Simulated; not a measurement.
Wanted: the native input for a run.

```
Task                  : relaxation of cell and atoms
Functional            : r2SCAN
Potentials or basis   : built-in PAW
Cutoff                : 500 eV (not typed: the program's choice for these potentials)
k mesh                : 8 × 8 × 8
Occupations           : fermi-dirac, width 0.05 eV
Spin                  : no spin polarisation
Target pressure (GPa) : 0
```

TeAs:

```xyz
2
Lattice="0.0000 2.9677 2.9677 2.9677 0.0000 2.9677 2.9677 2.9677 0.0000" Properties=species:S:1:pos:R:3 pbc="T T T"
Te    2.9677    2.9677    2.9677
As    0.0000    0.0000    0.0000
```

The cell comes from a database or a generator and needn't be the stable form of this composition.

These files were run (other wordings do the same):

input.yaml

```yaml
crystal:
  lattice:
    - [0.0, 2.967667, 2.967667]
    - [2.967667, 0.0, 2.967667]
    - [2.967667, 2.967667, 0.0]
  atoms:
    - { symbol: Te, position: [0.5, 0.5, 0.5] }
    - { symbol: As, position: [0.0, 0.0, 0.0] }
hamiltonian:
  xc: r2scan
  pseudopotentials: { kind: paw }
kpoints:
  mp_grid: { grid: [8, 8, 8] }
scf:
  occupations: { method: fermi_dirac, width: 0.05 }
output:
  forces: true
  stress: true
  eigenvalues: true
relax:
  f_tol: 0.01
  max_steps: 40
  cell: { stress_tol: 0.05 }
```

Potentials or basis: built-in PAW.

Command:

```console
$ dft run input.yaml --threads 2 --pin off --max-ram 5632MiB --backend cpu --events-out ev --progress --plain --runs-dir out
```

It gave:

The relaxed volume is 25.75 Å³/atom and the relaxed cell is a = 4.176 Å, b = 4.176 Å, c = 4.176 Å, α = 60.00°, β = 60.00°, γ = 60.00°. The space group after relaxing (to 0.05 Å) is Fm-3m (No. 225). The energy gained by relaxing is 1.2 meV/atom and the ionic steps are 4. The pressure after relaxing is 0.0 GPa and the band gap on the k mesh is none (metal or under the smearing width).

Caveat: the plane-wave basis is chosen anew once the cell has moved, so the energies of steps on either side of that aren't comparable; the PAW data sets come from PBE, with cores solved anew for the run's functional, which leaves a small shift of forces and pressure.

Wall time 9.8 s on 2 threads of AMD EPYC 7R43 64-Core Processor (Zen 3), with other jobs on the host, peak memory 0.55 GiB.
